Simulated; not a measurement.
# Hf3N2: convergence and cost

This session on Hf3N2 sets out to test the occupation rule and width.

Program: an electronic-structure code. Level of theory: DFT PBEsol, scalar-relativistic, plane waves, PAW. These are calculated values, not measurements.

### Step 1. The system as given

The structure is trigonal, space group R3m (No. 160). Conventional cell: a = 3.188 Å, b = 3.188 Å, c = 23.896 Å, α = 90.00°, β = 90.00°, γ = 120.00°. Around Hf (site symmetry 3m) lie 3 N at 2.26 Å. Hf (site symmetry 3m) has 6 N at 2.28 to 2.32 Å as nearest neighbours. Hf (site symmetry 3m) has 3 N at 2.24 Å as nearest neighbours. N (site symmetry 3m) has 6 Hf at 2.26 to 2.28 Å as nearest neighbours. N (site symmetry 3m) is surrounded by 6 Hf at 2.24 to 2.32 Å.

As a file:

```xyz
5
Lattice="1.5940 0.9203 7.9653 -1.5940 0.9203 7.9653 0.0000 -1.8406 7.9653" Properties=species:S:1:pos:R:3 pbc="T T T"
Hf    0.0000    0.0000   23.8737
Hf    0.0000    0.0000   18.5650
Hf    0.0000    0.0000    5.3262
N     0.0000    0.0000    9.2600
N     0.0000    0.0000   12.0077
```

The structure comes from the Materials Project (structure only); it is used as listed.

### Step 2. The base run, which the others are set against

File input.yaml:

```yaml
crystal:
  lattice:
    - [1.594030058, 0.9203136831, 7.9652816906]
    - [-1.594030058, 0.9203136831, 7.9652816906]
    - [0.0, -1.8406273662, 7.9652816906]
  atoms:
    - { symbol: Hf, position: [0.999074, 0.999074, 0.999074] }
    - { symbol: Hf, position: [0.776915, 0.776915, 0.776915] }
    - { symbol: Hf, position: [0.222894, 0.222894, 0.222894] }
    - { symbol: "N", position: [0.387516, 0.387516, 0.387516] }
    - { symbol: "N", position: [0.502501, 0.502501, 0.502501] }
basis:
  ecutwfc: 420
kpoints:
  mp_grid: { grid: [12, 12, 12] }
hamiltonian:
  xc: pbesol
scf:
  occupations: { method: gaussian, width: 0.1 }
output:
  forces: true
  stress: true
  eigenvalues: true
  populations: true
```

Its results, from an earlier run: -9511.6784 eV/atom at zero smearing, pressure -6.14 GPa, largest force 0.286 eV/Å, no gap on the mesh, in 10 SCF cycles and 94 s.

### Step 3. Occupation rule and width set to Gaussian 0.05 eV

input.yaml: that of step 2 with these lines changed.

```diff
@@ -18,3 +18,3 @@
 scf:
-  occupations: { method: gaussian, width: 0.1 }
+  occupations: { method: gaussian, width: 0.05 }
 output:
@@ -23,2 +23 @@
   eigenvalues: true
-  populations: true
```

The run is started by

```
$ dft run input.yaml --threads 1 --pin off --max-ram 2560MiB --backend cpu --events-out ev --progress --plain --runs-dir out
```

The log of the run, cut to the lines that bear on the results:

```text
Warning: RAYON_NUM_THREADS=1 ignored (pool sized by the plan → 1); use --threads N
[...]
Pseudopotentials: kind: paw
Pseudopotential: Hf, paw, valence charge 26, recommended cutoff 420 eV (normal), Hf.paw
Pseudopotential: N, paw, valence charge 5, recommended cutoff 420 eV (normal), N.paw
Functional definition: PBEsol
[...]
Crystal: 5 atoms, lattice volume = 70.111 Å³
Basis set: ecut = 420 eV, 1383 PW (Γ), FFT grids on a1−a3, a2−a3, a3, exchange–correlation on 48×48×120 points (8 copies of the dense FFT grid, shifted against one another)
Bands: 53, of which v1, the nominal top of the filled ones, is band 44 counted from 1 (43 counted from 0)
Symmetry: 6 space group operations
Space group: R3m (ITA 160), of the structure as read, at distance tolerance 4.1e-5 Å
k-points: 189 of 1728 (time reversal used)
[...]
SCF iter   1: F=—  HF=-47558.418188 eV  |F-HF|=—  |Δ(HF+E_count)|=         —  Δρ=9.57e-3  dr2=1.98e-1  ethr=1.77e-3  ⟨swp⟩=4.6  Hψ=29107  notcnv=0  defer=113
[...]
SCF iter  10: F=-47558.393583 eV  HF=-47558.393583 eV  |F-HF|=4.09e-8  |Δ(HF+E_count)|=   4.65e-8  Δρ=5.63e-6  dr2=2.90e-8  ethr=1.00e-12  ⟨swp⟩=5.7  Hψ=80421  notcnv=0
[...]
SCF converged after 10 iterations
Free energy (F): -47558.393583 eV
[...]
E sigma→0 (E₀):  -47558.391923 eV
Entropy (-TS):   -0.003320 eV (-0.664 meV/atom)
Fermi energy:    21.304008 eV
[...]
--- Forces (eV/Å), atoms counted from 1 ---
  atom   1  Hf     0.00000000    -0.00000000     0.21513180
  atom   2  Hf     0.00000000     0.00000000     0.02026233
  atom   3  Hf     0.00000000     0.00000000    -0.27687152
  atom   4  N      0.00000000     0.00000000     0.00514382
  atom   5  N      0.00000000     0.00000000     0.03640976
[...]
--- Stress (GPa, compression-positive) ---
       -5.762694       0.000000      -0.000000
        0.000000      -5.762694      -0.000000
       -0.000000      -0.000000      -6.841037
  P = ⅓ Tr σ = -6.1221 GPa (-61.221 kbar)
--- Band table (eV; the first three rows and the last of 189) ---
[...]
```

Wall time 88 s (1 thread of Intel Xeon at 2.70GHz, shared host); peak memory 0.74 GiB.

This run gives -9511.6784 eV/atom at zero smearing, pressure -6.12 GPa, largest force 0.277 eV/Å and no gap on the mesh.

### Step 4. Occupation rule and width: Gaussian 0.2 eV

input.yaml: that of step 3 with these lines changed.

```diff
@@ -18,3 +18,3 @@
 scf:
-  occupations: { method: gaussian, width: 0.05 }
+  occupations: { method: gaussian, width: 0.2 }
 output:
```

The run is started by

```
$ dft run input.yaml --threads 1 --pin off --max-ram 2560MiB --backend cpu --events-out ev --progress --plain --runs-dir out
```

The log of the run, cut to the lines that bear on the results:

```text
[...]
SCF converged after 10 iterations
Free energy (F): -47558.419714 eV
[...]
E sigma→0 (E₀):  -47558.391547 eV
Entropy (-TS):   -0.056334 eV (-11.267 meV/atom)
Fermi energy:    21.317072 eV
[...]
--- Forces (eV/Å), atoms counted from 1 ---
  atom   1  Hf     0.00000000    -0.00000000     0.25642940
  atom   2  Hf     0.00000000     0.00000000     0.03779050
  atom   3  Hf     0.00000000     0.00000000    -0.32031541
  atom   4  N      0.00000000     0.00000000    -0.03187645
  atom   5  N      0.00000000     0.00000000     0.05802895
[...]
--- Stress (GPa, compression-positive) ---
       -5.729952       0.000000      -0.000000
        0.000000      -5.729952      -0.000000
       -0.000000      -0.000000      -7.021991
  P = ⅓ Tr σ = -6.1606 GPa (-61.606 kbar)
--- Band table (eV; the first three rows and the last of 189) ---
[...]
```

Run time: 68 s. Hardware: 1 thread of Intel Xeon at 2.70GHz, shared host; peak memory 0.71 GiB.

Result: -9511.6783 eV/atom at zero smearing, pressure -6.16 GPa, largest force 0.320 eV/Å and no gap on the mesh.

### Step 5. Occupation rule and width: Fermi–Dirac 0.3 eV

input.yaml: that of step 4 with these lines changed.

```diff
@@ -18,3 +18,3 @@
 scf:
-  occupations: { method: gaussian, width: 0.2 }
+  occupations: { method: fermi_dirac, width: 0.3 }
 output:
```

The run is started by

```
$ dft run input.yaml --threads 1 --pin off --max-ram 2560MiB --backend cpu --events-out ev --progress --plain --runs-dir out
```

The log of the run, cut to the lines that bear on the results:

```text
[...]
SCF converged after 9 iterations
Free energy (F): -47558.779977 eV
[...]
E sigma→0 (E₀):  -47558.420039 eV
Entropy (-TS):   -0.719876 eV (-143.975 meV/atom)
Fermi energy:    21.369756 eV
[...]
--- Forces (eV/Å), atoms counted from 1 ---
  atom   1  Hf     0.00000000    -0.00000000     0.40247504
  atom   2  Hf     0.00000000     0.00000000     0.16965002
  atom   3  Hf     0.00000000    -0.00000000    -0.50790829
  atom   4  N      0.00000000     0.00000000    -0.13052978
  atom   5  N      0.00000000     0.00000000     0.06632181
[...]
--- Stress (GPa, compression-positive) ---
       -5.356844       0.000000      -0.000000
        0.000000      -5.356844      -0.000000
       -0.000000      -0.000000      -6.634434
  P = ⅓ Tr σ = -5.7827 GPa (-57.827 kbar)
--- Band table (eV; the first three rows and the last of 189) ---
[...]
```

Run time: 74 s. Hardware: 1 thread of Intel Xeon at 2.70GHz, shared host; peak memory 0.78 GiB.

This run gives -9511.6840 eV/atom at zero smearing, pressure -5.78 GPa, largest force 0.508 eV/Å and no gap on the mesh.

### Step 6. Occupation rule and width set to Methfessel–Paxton 0.02 eV

input.yaml: that of step 5 with these lines changed.

```diff
@@ -18,3 +18,3 @@
 scf:
-  occupations: { method: fermi_dirac, width: 0.3 }
+  occupations: { method: methfessel_paxton, width: 0.02 }
 output:
```

The run is started by

```
$ dft run input.yaml --threads 1 --pin off --max-ram 2560MiB --backend cpu --events-out ev --progress --plain --runs-dir out
```

The log of the run, cut to the lines that bear on the results:

```text
Warning: RAYON_NUM_THREADS=1 ignored (pool sized by the plan → 1); use --threads N
[...]
Pseudopotentials: kind: paw
Pseudopotential: Hf, paw, valence charge 26, recommended cutoff 420 eV (normal), Hf.paw
Pseudopotential: N, paw, valence charge 5, recommended cutoff 420 eV (normal), N.paw
Functional definition: PBEsol
[...]
Crystal: 5 atoms, lattice volume = 70.111 Å³
Basis set: ecut = 420 eV, 1383 PW (Γ), FFT grids on a1−a3, a2−a3, a3, exchange–correlation on 48×48×120 points (8 copies of the dense FFT grid, shifted against one another)
Bands: 53, of which v1, the nominal top of the filled ones, is band 44 counted from 1 (43 counted from 0)
Symmetry: 6 space group operations
Space group: R3m (ITA 160), of the structure as read, at distance tolerance 4.1e-5 Å
k-points: 189 of 1728 (time reversal used)
[...]
SCF converged after 9 iterations
Stability not checked: this state was not tested for a lower state beside it, because cold or Methfessel-Paxton smearing, or corrected tetrahedra, fill the levels in a way that the test cannot read (fill_not_monotonic; see scf.lower_state_search)
Free energy (F): -47558.391858 eV
[...]
E sigma→0 (E₀):  -47558.391873 eV
Entropy (-TS):   0.000061 eV (0.012 meV/atom)
Fermi energy:    21.295646 eV
[...]
--- Forces (eV/Å), atoms counted from 1 ---
  atom   1  Hf     0.00000000    -0.00000000     0.20881461
  atom   2  Hf     0.00000000     0.00000000     0.02025188
  atom   3  Hf     0.00000000     0.00000000    -0.26941769
  atom   4  N      0.00000000     0.00000000     0.00838124
  atom   5  N      0.00000000     0.00000000     0.03215749
[...]
--- Stress (GPa, compression-positive) ---
       -5.759273       0.000000      -0.000000
        0.000000      -5.759273      -0.000000
       -0.000000      -0.000000      -6.812292
  P = ⅓ Tr σ = -6.1103 GPa (-61.103 kbar)
--- Band table (eV; the first three rows and the last of 189) ---
[...]
```

It took 65 s on 1 thread of Intel Xeon at 2.70GHz, shared host; peak memory 0.73 GiB.

This run gives -9511.6784 eV/atom at zero smearing, pressure -6.11 GPa, largest force 0.269 eV/Å and no gap on the mesh.

### Step 7. Occupation rule and width set to Methfessel–Paxton 0.1 eV

input.yaml: that of step 6 with these lines changed.

```diff
@@ -18,3 +18,3 @@
 scf:
-  occupations: { method: methfessel_paxton, width: 0.02 }
+  occupations: { method: methfessel_paxton, width: 0.1 }
 output:
@@ -23 +23,5 @@
   eigenvalues: true
+  write_density: true
+  write_potential: true
+  elf: true
+  volumetric_format: npy
```

The run is started by

```
$ dft run input.yaml --threads 1 --pin off --max-ram 2560MiB --backend cpu --events-out ev --progress --plain --runs-dir out
```

The log of the run, cut to the lines that bear on the results:

```text
[...]
SCF converged after 10 iterations
Stability not checked: this state was not tested for a lower state beside it, because cold or Methfessel-Paxton smearing, or corrected tetrahedra, fill the levels in a way that the test cannot read (fill_not_monotonic; see scf.lower_state_search)
Free energy (F): -47558.391696 eV
[...]
E sigma→0 (E₀):  -47558.391835 eV
Entropy (-TS):   0.000554 eV (0.111 meV/atom)
Fermi energy:    21.303909 eV
[...]
--- Forces (eV/Å), atoms counted from 1 ---
  atom   1  Hf     0.00000000    -0.00000000     0.20882042
  atom   2  Hf     0.00000000     0.00000000     0.01912485
  atom   3  Hf    -0.00000000    -0.00000000    -0.27138607
  atom   4  N      0.00000000     0.00000000     0.00916961
  atom   5  N      0.00000000     0.00000000     0.03435481
[...]
--- Stress (GPa, compression-positive) ---
       -5.788489       0.000000      -0.000000
        0.000000      -5.788489      -0.000000
       -0.000000      -0.000000      -6.815549
  P = ⅓ Tr σ = -6.1308 GPa (-61.308 kbar)
--- Band table (eV; the first three rows and the last of 189) ---
[...]
```

Wall time 1.7 min (1 thread of Intel Xeon at 2.70GHz, shared host); peak memory 0.71 GiB.

The maps below are laid out on this run's own conventional cell (a, b, c = 3.188, 3.188, 23.896 Å).

Density in a lattice plane of the grid's cell (edges 3.19 and 23.90 Å, at 0.333 of the third edge), which holds Hf and N.

Values in e/Å³, 12 rows by 6 columns:
```
 0.24  0.40  0.26  0.15  0.13  0.15
 0.36  0.17  0.38  1.98  3.56  2.01
 0.33  0.37  0.33  0.64  1.08  0.64
 0.49  1.22  0.59  0.23  0.23  0.23
 0.24  0.18  0.26  1.84  5.44  1.91
 0.37  0.55  0.36  0.19  0.18  0.20
 0.33  0.53  0.34  0.17  0.15  0.18
 0.49  0.19  0.60 10.42 32.82 10.83
 0.25  0.34  0.25  0.21  0.22  0.22
 0.36  0.55  0.37  0.20  0.18  0.20
 0.32  0.30  0.34  1.91  5.62  1.97
 0.56  1.21  0.51  0.18  0.16  0.19
```
Columns run along the first of these edges and rows up along the second, over one cell in 6 and 12 even steps from the bottom left corner. Atoms in the plane (fractional): Hf at (0.67, 0.33), Hf at (0.67, 0.11), Hf at (0.67, 0.56), N at (0.67, 0.72), N at (0.67, 0.84).

ELF in the same plane.

Ten even steps from '0' (0.09) to '9' (0.84):
```
323676
131010
303969
010575
101797
102999
021242
252010
111999
575001
131151
454111
020898
151363
000696
010131
363030
111999
565101
131141
```
Columns run along the first of these edges and rows up along the second, over one cell in 6 and 20 even steps from the bottom left corner. Atoms in the plane (fractional): Hf at (0.67, 0.33), Hf at (0.67, 0.11), Hf at (0.67, 0.56), N at (0.67, 0.72), N at (0.67, 0.84).

Both are smooth fields of the valence electrons: close to the nuclei they are not physical.

Outside the cores ELF peaks at 0.83 between the atoms, 2.0 Å from Hf; 0.82 in the shell around N, 0.6 Å from N.

Read-out: -9511.6784 eV/atom at zero smearing, pressure -6.13 GPa, largest force 0.271 eV/Å and no gap on the mesh.

### Step 8. Occupation rule and width: Methfessel–Paxton 0.3 eV

input.yaml: that of step 7 with these lines changed.

```diff
@@ -18,3 +18,3 @@
 scf:
-  occupations: { method: methfessel_paxton, width: 0.1 }
+  occupations: { method: methfessel_paxton, width: 0.3 }
 output:
@@ -23,5 +23 @@
   eigenvalues: true
-  write_density: true
-  write_potential: true
-  elf: true
-  volumetric_format: npy
```

The run is started by

```
$ dft run input.yaml --threads 1 --pin off --max-ram 2560MiB --backend cpu --events-out ev --progress --plain --runs-dir out
```

The log of the run, cut to the lines that bear on the results:

```text
[...]
SCF converged after 10 iterations
Stability not checked: this state was not tested for a lower state beside it, because cold or Methfessel-Paxton smearing, or corrected tetrahedra, fill the levels in a way that the test cannot read (fill_not_monotonic; see scf.lower_state_search)
Free energy (F): -47558.390200 eV
[...]
E sigma→0 (E₀):  -47558.390674 eV
Entropy (-TS):   0.001898 eV (0.380 meV/atom)
Fermi energy:    21.310511 eV
[...]
--- Forces (eV/Å), atoms counted from 1 ---
  atom   1  Hf     0.00000000    -0.00000000     0.23367842
  atom   2  Hf     0.00000000     0.00000000     0.02584020
  atom   3  Hf     0.00000000    -0.00000000    -0.29811078
  atom   4  N      0.00000000     0.00000000    -0.01722919
  atom   5  N      0.00000000     0.00000000     0.05588686
[...]
--- Stress (GPa, compression-positive) ---
       -5.815320       0.000000      -0.000000
        0.000000      -5.815320      -0.000000
       -0.000000      -0.000000      -7.014553
  P = ⅓ Tr σ = -6.2151 GPa (-62.151 kbar)
--- Band table (eV; the first three rows and the last of 189) ---
[...]
```

Run time: 71 s. Hardware: 1 thread of Intel Xeon at 2.70GHz, shared host; peak memory 0.71 GiB.

Result: -9511.6781 eV/atom at zero smearing, pressure -6.22 GPa, largest force 0.298 eV/Å and no gap on the mesh.

### Step 9. Occupation rule and width: cold 0.02 eV

input.yaml: that of step 8 with these lines changed.

```diff
@@ -18,3 +18,3 @@
 scf:
-  occupations: { method: methfessel_paxton, width: 0.3 }
+  occupations: { method: cold, width: 0.02 }
 output:
```

The run is started by

```
$ dft run input.yaml --threads 1 --pin off --max-ram 2560MiB --backend cpu --events-out ev --progress --plain --runs-dir out
```

The log of the run, cut to the lines that bear on the results:

```text
Warning: RAYON_NUM_THREADS=1 ignored (pool sized by the plan → 1); use --threads N
[...]
Pseudopotentials: kind: paw
Pseudopotential: Hf, paw, valence charge 26, recommended cutoff 420 eV (normal), Hf.paw
Pseudopotential: N, paw, valence charge 5, recommended cutoff 420 eV (normal), N.paw
Functional definition: PBEsol
[...]
Crystal: 5 atoms, lattice volume = 70.111 Å³
Basis set: ecut = 420 eV, 1383 PW (Γ), FFT grids on a1−a3, a2−a3, a3, exchange–correlation on 48×48×120 points (8 copies of the dense FFT grid, shifted against one another)
Bands: 53, of which v1, the nominal top of the filled ones, is band 44 counted from 1 (43 counted from 0)
Symmetry: 6 space group operations
Space group: R3m (ITA 160), of the structure as read, at distance tolerance 4.1e-5 Å
k-points: 189 of 1728 (time reversal used)
[...]
SCF converged after 9 iterations
Stability not checked: this state was not tested for a lower state beside it, because cold or Methfessel-Paxton smearing, or corrected tetrahedra, fill the levels in a way that the test cannot read (fill_not_monotonic; see scf.lower_state_search)
Free energy (F): -47558.391785 eV
[...]
E sigma→0 (E₀):  -47558.391844 eV
Entropy (-TS):   0.000177 eV (0.035 meV/atom)
Fermi energy:    21.295369 eV
[...]
--- Forces (eV/Å), atoms counted from 1 ---
  atom   1  Hf     0.00000000    -0.00000000     0.20608744
  atom   2  Hf    -0.00000000     0.00000000     0.01941284
  atom   3  Hf     0.00000000     0.00000000    -0.26548494
  atom   4  N      0.00000000     0.00000000     0.00960406
  atom   5  N      0.00000000     0.00000000     0.03055217
[...]
--- Stress (GPa, compression-positive) ---
       -5.765691       0.000000      -0.000000
        0.000000      -5.765691      -0.000000
       -0.000000      -0.000000      -6.803054
  P = ⅓ Tr σ = -6.1115 GPa (-61.115 kbar)
--- Band table (eV; the first three rows and the last of 189) ---
[...]
```

It took 69 s on 1 thread of Intel Xeon at 2.70GHz, shared host; peak memory 0.73 GiB.

Read-out: -9511.6784 eV/atom at zero smearing, pressure -6.11 GPa, largest force 0.265 eV/Å and no gap on the mesh.

### Step 10. Occupation rule and width: cold 0.05 eV

input.yaml: that of step 9 with these lines changed.

```diff
@@ -18,3 +18,3 @@
 scf:
-  occupations: { method: cold, width: 0.02 }
+  occupations: { method: cold, width: 0.05 }
 output:
```

The run is started by

```
$ dft run input.yaml --threads 1 --pin off --max-ram 2560MiB --backend cpu --events-out ev --progress --plain --runs-dir out
```

The log of the run, cut to the lines that bear on the results:

```text
Warning: RAYON_NUM_THREADS=1 ignored (pool sized by the plan → 1); use --threads N
[...]
Pseudopotentials: kind: paw
Pseudopotential: Hf, paw, valence charge 26, recommended cutoff 420 eV (normal), Hf.paw
Pseudopotential: N, paw, valence charge 5, recommended cutoff 420 eV (normal), N.paw
Functional definition: PBEsol
[...]
Crystal: 5 atoms, lattice volume = 70.111 Å³
Basis set: ecut = 420 eV, 1383 PW (Γ), FFT grids on a1−a3, a2−a3, a3, exchange–correlation on 48×48×120 points (8 copies of the dense FFT grid, shifted against one another)
Bands: 53, of which v1, the nominal top of the filled ones, is band 44 counted from 1 (43 counted from 0)
Symmetry: 6 space group operations
Space group: R3m (ITA 160), of the structure as read, at distance tolerance 4.1e-5 Å
k-points: 189 of 1728 (time reversal used)
[...]
SCF converged after 10 iterations
Stability not checked: this state was not tested for a lower state beside it, because cold or Methfessel-Paxton smearing, or corrected tetrahedra, fill the levels in a way that the test cannot read (fill_not_monotonic; see scf.lower_state_search)
Free energy (F): -47558.391692 eV
[...]
E sigma→0 (E₀):  -47558.391751 eV
Entropy (-TS):   0.000177 eV (0.035 meV/atom)
Fermi energy:    21.302099 eV
[...]
--- Forces (eV/Å), atoms counted from 1 ---
  atom   1  Hf     0.00000000    -0.00000000     0.20512379
  atom   2  Hf     0.00000000     0.00000000     0.01979467
  atom   3  Hf     0.00000000    -0.00000000    -0.26859230
  atom   4  N      0.00000000     0.00000000     0.01104881
  atom   5  N      0.00000000     0.00000000     0.03269516
[...]
--- Stress (GPa, compression-positive) ---
       -5.779440       0.000000      -0.000000
        0.000000      -5.779440      -0.000000
       -0.000000      -0.000000      -6.783378
  P = ⅓ Tr σ = -6.1141 GPa (-61.141 kbar)
--- Band table (eV; the first three rows and the last of 189) ---
[...]
```

Wall time 69 s (1 thread of Intel Xeon at 2.70GHz, shared host); peak memory 0.73 GiB.

Read-out: -9511.6784 eV/atom at zero smearing, pressure -6.11 GPa, largest force 0.269 eV/Å and no gap on the mesh.

### Step 11. Occupation rule and width: cold 0.1 eV

input.yaml: that of step 10 with these lines changed.

```diff
@@ -18,3 +18,3 @@
 scf:
-  occupations: { method: cold, width: 0.05 }
+  occupations: { method: cold, width: 0.1 }
 output:
```

The run is started by

```
$ dft run input.yaml --threads 1 --pin off --max-ram 2560MiB --backend cpu --events-out ev --progress --plain --runs-dir out
```

The log of the run, cut to the lines that bear on the results:

```text
[...]
SCF converged after 10 iterations
Stability not checked: this state was not tested for a lower state beside it, because cold or Methfessel-Paxton smearing, or corrected tetrahedra, fill the levels in a way that the test cannot read (fill_not_monotonic; see scf.lower_state_search)
Free energy (F): -47558.390915 eV
[...]
E sigma→0 (E₀):  -47558.391717 eV
Entropy (-TS):   0.002406 eV (0.481 meV/atom)
Fermi energy:    21.302493 eV
[...]
--- Forces (eV/Å), atoms counted from 1 ---
  atom   1  Hf     0.00000000    -0.00000000     0.19029257
  atom   2  Hf     0.00000000     0.00000000     0.01992218
  atom   3  Hf     0.00000000     0.00000000    -0.25856859
  atom   4  N      0.00000000     0.00000000     0.01841374
  atom   5  N      0.00000000     0.00000000     0.03002523
[...]
--- Stress (GPa, compression-positive) ---
       -5.862491       0.000000      -0.000000
        0.000000      -5.862491      -0.000000
       -0.000000      -0.000000      -6.740649
  P = ⅓ Tr σ = -6.1552 GPa (-61.552 kbar)
--- Band table (eV; the first three rows and the last of 189) ---
[...]
```

Wall time 66 s (1 thread of Intel Xeon at 2.70GHz, shared host); peak memory 0.73 GiB.

Read-out: -9511.6783 eV/atom at zero smearing, pressure -6.16 GPa, largest force 0.259 eV/Å and no gap on the mesh.

[end of part 1 of 2]
